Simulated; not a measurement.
# SnPt: other elements on the same sites, part 3 of 3

Aim: put other elements on the sites of SnPt (Sn → Cd; Pt → Ni, Sn → Ge), relax each crystal within the symmetry of the start, and see how size, gap and stability follow.

DFT PBEsol, scalar-relativistic, plane waves, PAW.

## 8. Relaxing cell and atoms (NiGe)

File input.yaml:

```yaml
crystal:
  lattice:
    - [3.585874637, 0.0, 0.0]
    - [-1.7929373185, 3.1054585304, 0.0]
    - [0.0, 0.0, 4.8818204418]
  atoms:
    - { symbol: Ge, position: [0.3333333333, 0.6666666667, 0.25] }
    - { symbol: Ge, position: [0.6666666667, 0.3333333333, 0.75] }
    - { symbol: Ni, position: [0.0, 0.0, 0.0] }
    - { symbol: Ni, position: [0.0, 0.0, 0.5] }
basis:
  ecutwfc: 420
kpoints:
  mp_grid: { grid: [12, 12, 10] }
hamiltonian:
  xc: pbesol
scf:
  occupations: { method: gaussian, width: 0.1 }
output:
  forces: true
  stress: true
  eigenvalues: true
relax:
  adjacent_minimum: "off"
  f_tol: 0.01
  max_steps: 60
  cell: { stress_tol: 0.1 }
```

On the command line:

```
$ dft run input.yaml --threads 1 --pin off --max-ram 2560MiB --backend cpu --events-out ev --progress --plain --runs-dir out
```

The log of the run, shortened:

```text
Warning: RAYON_NUM_THREADS=1 ignored (pool sized by the plan → 1); use --threads N
[...]
Pseudopotentials: kind: paw
Pseudopotential: Ge, paw, valence charge 14, recommended cutoff 420 eV (normal), Ge.paw
Pseudopotential: Ni, paw, valence charge 18, recommended cutoff 420 eV (normal), Ni.paw
Functional definition: PBEsol
[...]
Crystal: 4 atoms, lattice volume = 54.363 Å³
[...]
  cell:  # Å, volume = 54.4279 Å³
    - [3.5970158779865438, 0.0, 0.0]
    - [-1.7985079389932719, 3.1151071281523337, 0.0]
    - [0.0, 0.0, 4.857429360446477]
  atoms:
    - { symbol: Ge, position: [0.33333333333333337, 0.6666666666666669, 0.24999999999999997] }
    - { symbol: Ge, position: [0.6666666666666667, 0.3333333333333333, 0.75] }
    - { symbol: Ni, position: [5.727380732618958e-34, 8.075204538056249e-37, 3.5957998008232867e-37] }
    - { symbol: Ni, position: [5.749759395885234e-34, 8.075204538056249e-37, 0.49999999999999994] }
```

Run time: 31 s. Hardware: 1 thread of Oxide Virtual Turin-like (Zen 5), shared host; peak memory 0.53 GiB.

The steps of the relaxation:

```csv
step,E - E(step 1) (eV/cell),largest force component (eV/Å),pressure (GPa),volume (Å³)
1,0.0000,0.0000,0.14,54.36
2,-0.0009,0.0000,0.04,54.41
3,-0.0012,0.0000,0.01,54.43
4,-0.0012,0.0000,0.01,54.43
```

Step 1 is the start. Step 4 repeats the geometry before it on a plane-wave basis chosen anew for that cell, so its energy need not be comparable with the rows above.

|  | before | after | change |
| --- | --- | --- | --- |
| a (Å) | 3.586 | 3.597 | +0.3 % |
| b (Å) | 3.586 | 3.597 | +0.3 % |
| c (Å) | 4.882 | 4.857 | -0.5 % |
| volume (Å³/atom) | 13.59 | 13.61 | +0.1 % |
| shortest distance (Å) | 2.403 | 2.406 | +0.1 % |
| space group (0.01 Å) | P6_3/mmc | P6_3/mmc | same |

The run keeps the 24 symmetry operations of the start, so it could not have lowered the symmetry.

## 9. Side by side

Lengths are those of the vectors of the cell that was run:

```
            swap  formula  volume (Å³/atom)  a (Å)  b (Å)  c (Å)  gap (eV)     space group  ΔH_f (eV/atom)
            none     SnPt             20.03  4.124  4.124  5.439     metal  P6_3/mmc (194)          -0.584
         Sn → Cd     CdPt             19.99  4.146  4.146  5.372     metal  P6_3/mmc (194)          -0.066
Pt → Ni, Sn → Ge     NiGe             13.61  3.597  3.597  4.857     metal  P6_3/mmc (194)          -0.336
```

Lengths are those of the computed cell. ΔH_f is taken against the elements in their standard states, computed with the same functional; temperature and zero-point motion are left out.

## 10. Outcome

What follows sums up all 3 parts.

```
               quantity                                                value
         Sn → Cd (CdPt)  19.99 Å³/atom, gap none (metal), ΔH_f -0.07 eV/atom
Pt → Ni, Sn → Ge (NiGe)  13.61 Å³/atom, gap none (metal), ΔH_f -0.34 eV/atom
```

What this shows: Per atom and against the relaxed parent, CdPt is the largest of the new crystals (-0.2 %) and NiGe the smallest (-32.1 %). All of them are metals at this level. SnPt has the lowest formation energy in this structure (-0.58 eV/atom). A negative value alone does not show stability: other structures and competing compounds were not computed. Starting moments were lost in some runs. The runs treat Pt without spin-orbit coupling. A spin-polarised run here lost its starting moments, which speaks against magnetism, though one start doesn't rule it out.
